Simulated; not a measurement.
# Ti2Pd3: one candidate structure

Aim: relax Ti2Pd3 from this start, structure reported for this formula (Cmcm, No. 63), and see where it ends.

Computed with an electronic-structure code (DFT PBE, scalar-relativistic, plane waves, PAW, unless a step's input says otherwise).

### 1 The starting structure

It takes space group Cmcm (No. 63, orthorhombic). Conventional cell: a = 14.330 Å, b = 4.640 Å, c = 4.610 Å, α = 90.00°, β = 90.00°, γ = 90.00°. Ti (site symmetry m) is surrounded by 9 Pd at 2.65 to 2.87 Å and 3 Ti at 2.87 to 2.96 Å. Pd (site symmetry m2m) has 8 Ti at 2.65 to 2.81 Å and 2 Pd at 2.87 Å as nearest neighbours. Pd (site symmetry m) has 5 Ti at 2.65 to 2.87 Å and 5 Pd at 2.73 to 2.87 Å as nearest neighbours.

Coordinates:

```
CELL_PARAMETERS angstrom
7.16500 -2.32000 0.00000
7.16500 2.32000 0.00000
0.00000 0.00000 4.61000
ATOMIC_POSITIONS crystal
Ti 0.90000 0.30000 0.75000
Ti 0.10000 0.70000 0.25000
Ti 0.30000 0.90000 0.25000
Ti 0.70000 0.10000 0.75000
Pd 0.28000 0.72000 0.75000
Pd 0.72000 0.28000 0.25000
Pd 0.48000 0.92000 0.75000
Pd 0.52000 0.08000 0.25000
Pd 0.92000 0.48000 0.25000
Pd 0.08000 0.52000 0.75000
```

### 2 Quick check of gap, pressure and forces

input.yaml

```yaml
crystal:
  lattice:
    - [7.165, -2.32, 0.0]
    - [7.165, 2.32, 0.0]
    - [0.0, 0.0, 4.61]
  atoms:
    - { symbol: Ti, position: [0.9, 0.3, 0.75] }
    - { symbol: Ti, position: [0.1, 0.7, 0.25] }
    - { symbol: Ti, position: [0.3, 0.9, 0.25] }
    - { symbol: Ti, position: [0.7, 0.1, 0.75] }
    - { symbol: Pd, position: [0.28, 0.72, 0.75] }
    - { symbol: Pd, position: [0.72, 0.28, 0.25] }
    - { symbol: Pd, position: [0.48, 0.92, 0.75] }
    - { symbol: Pd, position: [0.52, 0.08, 0.25] }
    - { symbol: Pd, position: [0.92, 0.48, 0.25] }
    - { symbol: Pd, position: [0.08, 0.52, 0.75] }
basis:
  ecutwfc: 420
kpoints:
  mp_grid: { grid: [4, 4, 4] }
hamiltonian:
  xc: pbe
scf:
  occupations: { method: gaussian, width: 0.1 }
  lower_state_search: "off"
output:
  forces: true
  stress: true
  eigenvalues: true
```

On the command line:

```sh
$ dft run input.yaml --threads 1 --pin off --max-ram 2560MiB --backend cpu --events-out ev --progress --plain --runs-dir out
```

Standard output, cut to the lines that bear on the results:

```text
Warning: RAYON_NUM_THREADS=1 ignored (pool sized by the plan → 1); use --threads N
[...]
Pseudopotentials: kind: paw
Pseudopotential: Ti, paw, valence charge 12, recommended cutoff 420 eV (normal), Ti.paw
Pseudopotential: Pd, paw, valence charge 18, recommended cutoff 420 eV (normal), Pd.paw
Functional definition: PBE
[...]
Crystal: 10 atoms, lattice volume = 153.262 Å³
Basis set: ecut = 420 eV, 2999 PW (Γ), exchange–correlation on 108×108×64 points (8 copies of the dense FFT grid, shifted against one another)
Bands: 94, of which v1, the nominal top of the filled ones, is band 78 counted from 1 (77 counted from 0)
Symmetry: 8 space group operations
Space group: Cmcm (ITA 63), of the structure as read, at distance tolerance 5.4e-5 Å
[...]
Entropy (-TS):   -0.059388 eV (-5.939 meV/atom)
Fermi energy:    18.120552 eV
[...]
--- Forces (eV/Å), atoms counted from 1 ---
  atom   1  Ti     1.25935153     1.04363223     0.00000000
  atom   2  Ti    -1.25935153    -1.04363223     0.00000000
  atom   3  Ti     1.25935153    -1.04363223     0.00000000
  atom   4  Ti    -1.25935153     1.04363223     0.00000000
  atom   5  Pd     0.00000000    -1.05991446     0.00000000
  atom   6  Pd     0.00000000     1.05991446     0.00000000
  atom   7  Pd    -0.88868022    -0.42756425     0.00000000
  atom   8  Pd     0.88868022     0.42756425     0.00000000
[...]
--- Stress (GPa, compression-positive) ---
        1.909769       0.000000       0.000000
        0.000000       6.526297       0.000000
        0.000000       0.000000       4.444992
  P = ⅓ Tr σ = 4.2937 GPa (42.937 kbar)
--- Band table (eV; the first three rows and the last of 21) ---
[...]
```

It took 14 s on 1 thread of Arm Neoverse V2, shared host; peak memory 0.55 GiB.

The probe gives pressure 4.3 GPa, largest force 1.64 eV/Å, gap on this mesh none (metal). With stress or forces this large, a rough relaxation on a coarse mesh goes ahead of the careful one.

(Part 1 of 3 ends here.)
